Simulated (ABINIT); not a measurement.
# HfTaN2 (R-3m) in ABINIT: reference runs

How does HfTaN2 come out in PBEsol? The cell is run as given.

All numbers are computed with ABINIT 10.8.3 (patched build); they aren't measurements. Logs are shortened: lines on timing, memory, paths and dates and some standing lists are left out, and cuts for length are marked. The log counts tension as positive stress, the text compression.

### Step 1. The crystal as given

The structure is trigonal, space group R-3m (No. 166). Conventional cell: a = 3.173 Å, b = 3.173 Å, c = 15.403 Å, α = 90.00°, β = 90.00°, γ = 120.00°. Ta (site symmetry -3m) is surrounded by 6 N at 2.24 Å. Around Hf (site symmetry -3m) lie 6 N at 2.23 Å. N (site symmetry 3m) is surrounded by 3 Hf at 2.23 Å and 3 Ta at 2.24 Å.

The cell comes from a database or a generator and needn't be the stable form of this composition.

### Step 2. Single point, PBEsol

Contents of run.abi:

```
# Pseudopotentials
pp_dirpath "./"
pseudos "Ta.upf, Hf.upf, N.upf"

# Structure
acell 10.3015467812 10.3015467812 10.3015467812
rprim
     0.2909954035     0.1680062745     0.9418575088
    -0.2909954035     0.1680062745     0.9418575088
     0.0000000000    -0.3360125491     0.9418575088
ntypat 3
znucl 73 72 7
natom 4
typat 1 2 3 3
xcart
     0.0000000000     0.0000000001     7.7015836276
     0.0000000000     0.0000000000     0.0000000000
     0.0000000000     0.0000000001    11.5477852976
     0.0000000000     0.0000000000     3.8553819577 Angstrom

# Plane-wave basis
ecut 42.0

# k points
kptopt 1
ngkpt 10 10 10
nshiftk 1
shiftk 0.0 0.0 0.0

# Exchange and correlation
ixc -116133

# Bands and occupations
nband 22
occopt 3
tsmear 0.05 eV

# SCF cycle
nstep 100
tolvrs 1.0e-10

# Output
iomode 3
prtwf 0
prtden 0
prteig 0
prtebands 0
enunit 1
```

Potentials or basis: PseudoDojo NC SR PBEsol v0.4.1 standard.

The run is started by

```sh
> mpirun --bind-to none -np 4 abinit run.abi > log 2>&1
```

run.abo:

```text
.Version 10.8.3 of ABINIT
 Symmetries : space group R-3 m (#166); Bravais hR (rhombohedral)
================================================================================
 Values of the parameters that define the memory need of the present run
     intxc =       0    ionmov =       0      iscf =       7    lmnmax =       8
     lnmax =       8     mgfft =      64  mpssoang =       4    mqgrid =    3001
     natom =       4  nloc_mem =       1    nspden =       1   nspinor =       1
    nsppol =       1      nsym =      12    n1xccc =    2501    ntypat =       3
    occopt =       3   xclevel =       2
       mpw =        3946          nfft =      262144          nkpt =         116
================================================================================
================================================================================

--------------------------------------------------------------------------------
------------- Echo of variables that govern the present computation ------------
--------------------------------------------------------------------------------
 -outvars: echo values of preprocessed input variables --------
            acell      1.0301546781E+01  1.0301546781E+01  1.0301546781E+01 Bohr
              amu      1.80947900E+02  1.78490000E+02  1.40067400E+01
             ecut      4.20000000E+01 Hartree
           enunit           1
                       outvar_i_n : Printing only first  50 k-points.
              ixc     -116133
                       outvar_i_n : Printing only first  50 k-points.
         kptrlatt       10    0    0      0   10    0      0    0   10
          kptrlen      5.99540552E+01
            natom           4
            nband          22
            ngfft          64      64      64
             nkpt         116
            nstep         100
             nsym          12
           ntypat           3
                       prtocc : prtvol=0, do not print more k-points.
           occopt           3
           prtden           0
        prtebands           0
           prteig           0
            prtwf           0
            rprim      2.9099540350E-01  1.6800627450E-01  9.4185750880E-01
                      -2.9099540350E-01  1.6800627450E-01  9.4185750880E-01
                       0.0000000000E+00 -3.3601254910E-01  9.4185750880E-01
          spgroup         166
           tolvrs      1.00000000E-10
           tsmear      1.83746611E-03 Hartree
            typat      1  2  3  3
                       outvars : Printing only first  50 k-points.
           xangst      4.3854781185E-17  1.0000005013E-10  7.7015836276E+00
                       6.6494122994E-27  3.7256729135E-10  5.1583228573E-09
                      -9.5824910991E-17 -3.6121487730E-11  1.1547785298E+01
                       7.1480925844E-18  2.3612118127E-10  3.8553819577E+00
            xcart      8.2873525752E-17  1.8897270733E-10  1.4553883792E+01
                       1.2565568144E-26  7.0405014412E-10  9.7478174693E-09
                      -1.8108283781E-16 -6.8259719069E-11  2.1822151573E+01
                       1.3507937307E-17  4.4620436513E-10  7.2856160107E+00
             xred      5.0000000040E-01  5.0000000040E-01  5.0000000020E-01
                       4.0268632873E-10  4.0268632873E-10  1.9928880768E-10
                       7.4970200057E-01  7.4970200057E-01  7.4970200037E-01
                       2.5029800024E-01  2.5029800024E-01  2.5029800003E-01
            znucl       73.00000   72.00000    7.00000

================================================================================

 chkinp: Checking input parameters for consistency.

================================================================================
== DATASET  1 ==================================================================

--- !DatasetInfo
iteration_state: {dtset: 1, }
dimensions: {natom: 4, nkpt: 116, mband: 22, nsppol: 1, nspinor: 1, nspden: 1, mpw: 3946, }
cutoff_energies: {ecut:  42.0, pawecutdg:  -1.0, }
electrons: {nelect:   3.50000000E+01, charge:   0.00000000E+00, occopt:   3.00000000E+00, tsmear:   1.83746611E-03, }
meta: {optdriver: 0, ionmov: 0, optcell: 0, iscf: 7, paral_kgb: 0, }
...

 Real(R)+Recip(G) space primitive vectors, cartesian coordinates (Bohr,Bohr^-1):
 R(1)=  2.9977028  1.7307245  9.7025892  G(1)=  0.1667944  0.0962988  0.0343551
 R(2)= -2.9977028  1.7307245  9.7025892  G(2)= -0.1667944  0.0962988  0.0343551
 R(3)=  0.0000000 -3.4614490  9.7025892  G(3)=  0.0000000 -0.1925976  0.0343551
 Unit cell volume ucvol=  3.0203370E+02 bohr^3
 Angles (23,13,12)=  3.38351175E+01  3.38351175E+01  3.38351175E+01 degrees

 getcut: wavevector=  0.0000  0.0000  0.0000  ngfft=  64  64  64
         ecut(hartree)=     42.000   => boxcut(ratio)=   2.13036

--- Pseudopotential description ------------------------------------------------
- pspini: atom type   1  psp file is ./Ta.upf
12 -116133 3 -1 1432                          pspcod,pspxc,lmax,lloc,mmax
     nproj     2     2     2     2

- pspini: atom type   2  psp file is ./Hf.upf
[... 48 lines left out ...]
convergence: {deltae: -7.958E-12, res2:  8.048E-11, residm:  9.711E-04, diffor: null, }
etotal    :  -1.42354845E+02
entropy   :   0.00000000E+00
fermie    :   5.42720649E-01
cartesian_stress_tensor: # hartree/bohr^3
- [  2.93233448E-04,   0.00000000E+00,   0.00000000E+00, ]
- [  0.00000000E+00,   2.93233450E-04,   7.46713695E-13, ]
- [  0.00000000E+00,   7.46713695E-13,   2.74746236E-04, ]
pressure_GPa:  -8.4459E+00
xred      :
- [  5.0000E-01,   5.0000E-01,   5.0000E-01, Ta]
- [  4.0269E-10,   4.0269E-10,   1.9929E-10, Hf]
- [  7.4970E-01,   7.4970E-01,   7.4970E-01,  N]
- [  2.5030E-01,   2.5030E-01,   2.5030E-01,  N]
cartesian_forces: # hartree/bohr
- [  2.16840434E-19,  -2.16840434E-19,  -1.08420217E-19, ]
- [  2.16840434E-19,  -2.16840434E-19,  -1.08420217E-19, ]
- [ -1.90807284E-18,  -1.00931483E-18,   3.80717248E-03, ]
- [  1.47439197E-18,   1.44299570E-18,  -3.80717248E-03, ]
force_length_stats: {min:   3.25260652E-19, max:   3.80717248E-03, mean:   1.90358624E-03, }
...

 Integrated electronic density in atomic spheres:
 ------------------------------------------------
 Atom  Sphere_radius  Integrated_density
    1        2.00000          9.24186601
    2        2.00000          8.47283456
    3        2.00000          5.25775161
    4        2.00000          5.25775161
================================================================================

 ----iterations are completed or convergence reached----

 Mean square residual over all n,k,spin=   38.219E-07; max=  97.114E-05
 reduced coordinates (array xred) for    4 atoms
       0.500000000403      0.500000000403      0.500000000199
       0.000000000403      0.000000000403      0.000000000199
       0.749702000569      0.749702000569      0.749702000366
       0.250298000236      0.250298000236      0.250298000033
 rms dE/dt=  2.6120E-02; max dE/dt=  3.6939E-02; dE/dt below (all hartree)
    1       0.000000000000      0.000000000000      0.000000000000
    2       0.000000000000      0.000000000000      0.000000000000
    3      -0.036939430579     -0.036939430579     -0.036939430579
    4       0.036939430579      0.036939430579      0.036939430579

 cartesian coordinates (angstrom) at end:
    1      0.00000000000000     0.00000000010000     7.70158362760000
    2      0.00000000000000     0.00000000037257     0.00000000515832
    3     -0.00000000000000    -0.00000000003612    11.54778529755000
    4      0.00000000000000     0.00000000023612     3.85538195765000

 cartesian forces (hartree/bohr) at end:
    1      0.00000000000000    -0.00000000000000    -0.00000000000000
    2      0.00000000000000    -0.00000000000000    -0.00000000000000
    3     -0.00000000000000    -0.00000000000000     0.00380717248384
    4      0.00000000000000     0.00000000000000    -0.00380717248384
 frms,max,avg= 1.5542717E-03 3.8071725E-03   0.000E+00  0.000E+00  0.000E+00 h/b

 cartesian forces (eV/Angstrom) at end:
    1      0.00000000000000    -0.00000000000000    -0.00000000000000
    2      0.00000000000000    -0.00000000000000    -0.00000000000000
    3     -0.00000000000000    -0.00000000000000     0.19577268049071
    4      0.00000000000000     0.00000000000000    -0.19577268049071
 frms,max,avg= 7.9923862E-02 1.9577268E-01   0.000E+00  0.000E+00  0.000E+00 e/A
 length scales= 10.301546781200 10.301546781200 10.301546781200 bohr
              =  5.451343789964  5.451343789964  5.451343789964 angstroms
 Fermi (or HOMO) energy (eV) =  14.76818   Average Vxc (eV)= -13.65857
 Eigenvalues (   eV  ) for nkpt= 116  k points:
 kpt#   1, nband= 22, wtk=  0.00100, kpt=  0.0000  0.0000  0.0000 (reduced coord)
 -54.45323  -48.01315  -21.08788  -20.76235  -20.76235  -16.91688  -16.46094  -16.46094
  -3.19340   -0.31118    5.26825    7.94683    7.94683   11.43902   11.43902   11.48847
  13.47141   13.47141   13.63169   15.76204   15.76204   16.37496
 prteigrs : prtvol=0 or 1, do not print more k-points.

--- !EnergyTerms
iteration_state     : {dtset: 1, }
comment             : Components of total free energy in Hartree
kinetic             :  4.58747775641302E+01
hartree             :  1.45046429951431E+01
xc                  : -3.50479474985932E+01
Ewald energy        : -1.14477928962287E+02
psp_core            :  6.28409154684401E+00
local_psp           : -6.46538106831417E+01
non_local_psp       :  5.16178622245492E+00
internal            : -1.42354388815449E+02
'-kT*entropy'       : -4.56559010529924E-04
total_energy        : -1.42354845374460E+02
total_energy_eV     : -3.87367268147133E+03
band_energy         : -1.08699746468897E+01
...

 Cartesian components of stress tensor (hartree/bohr^3)
  sigma(1 1)=  2.93233448E-04  sigma(3 2)=  7.46713695E-13
  sigma(2 2)=  2.93233450E-04  sigma(3 1)=  0.00000000E+00
  sigma(3 3)=  2.74746236E-04  sigma(2 1)=  0.00000000E+00

-Cartesian components of stress tensor (GPa)         [Pressure= -8.4459E+00 GPa]
- sigma(1 1)=  8.62722588E+00  sigma(3 2)=  2.19690754E-08
- sigma(2 2)=  8.62722596E+00  sigma(3 1)=  0.00000000E+00
- sigma(3 3)=  8.08331334E+00  sigma(2 1)=  0.00000000E+00

== END DATASET(S) ==============================================================
================================================================================

 -outvars: echo values of variables after computation  --------
            acell      1.0301546781E+01  1.0301546781E+01  1.0301546781E+01 Bohr
           etotal     -1.4235484537E+02
            fcart      2.1684043450E-19 -2.1684043450E-19 -1.0842021725E-19
                       2.1684043450E-19 -2.1684043450E-19 -1.0842021725E-19
                      -1.9080728415E-18 -1.0093148269E-18  3.8071724838E-03
                       1.4743919725E-18  1.4429956959E-18 -3.8071724838E-03
            rprim      2.9099540350E-01  1.6800627450E-01  9.4185750880E-01
                      -2.9099540350E-01  1.6800627450E-01  9.4185750880E-01
                       0.0000000000E+00 -3.3601254910E-01  9.4185750880E-01
           strten      2.9323344752E-04  2.9323345012E-04  2.7474623607E-04
                       7.4671369506E-13  0.0000000000E+00  0.0000000000E+00
           xangst      4.3854781185E-17  1.0000005013E-10  7.7015836276E+00
                       6.6494122994E-27  3.7256729135E-10  5.1583228573E-09
                      -9.5824910991E-17 -3.6121487730E-11  1.1547785298E+01
                       7.1480925844E-18  2.3612118127E-10  3.8553819577E+00
             xred      5.0000000040E-01  5.0000000040E-01  5.0000000020E-01
                       4.0268632873E-10  4.0268632873E-10  1.9928880768E-10
                       7.4970200057E-01  7.4970200057E-01  7.4970200037E-01
                       2.5029800024E-01  2.5029800024E-01  2.5029800003E-01
 Calculation completed.
```

Run time: 3.4 min. Hardware: 4 MPI ranks of Arm Neoverse V2, shared host; peak memory 0.68 GiB.

Results:

| Property | Result |
| --- | --- |
| Free energy | -3873.6727 eV |
| Pressure | -8.4 GPa |
| Largest force | 0.196 eV/Å |
| Band gap on the k mesh | none (metal or under the smearing width) |
| Valence electrons inside the program's atomic spheres | Ta 9.24; Hf 8.47; N 5.26 |

Forces in eV/Å, atoms in the order of the input:
```
Ta   0.000  0.000  0.000
Hf   0.000  0.000  0.000
N    0.000  0.000  0.196
N    0.000  0.000 -0.196
```

Stress tensor (GPa, compression positive):
```
-8.63  0.00  0.00
 0.00 -8.63  0.00
 0.00  0.00 -8.08
```

Levels at points of the mesh, in eV from the Fermi level:
| k point | band 14 | band 15 | band 16 | band 17 | band 18 | band 19 | band 20 | band 21 |
| --- | --- | --- | --- | --- | --- | --- | --- | --- |
| (0.00, 0.00, 0.00) | -3.33 | -3.33 | -3.28 | -1.30 | -1.30 | -1.14 | 0.99 | 0.99 |
| (0.50, 0.00, 0.00) | -6.16 | -5.70 | -5.57 | -1.63 | -0.81 | 2.58 | 2.63 | 3.86 |
| (0.50, 0.50, 0.00) | -5.94 | -4.55 | -4.09 | -4.04 | 2.36 | 2.36 | 2.94 | 3.03 |
| (0.50, 0.50, 0.50) | -5.71 | -5.45 | -5.45 | -0.48 | -0.12 | -0.12 | 0.37 | 1.16 |

(Part 1 of 2 ends here.)
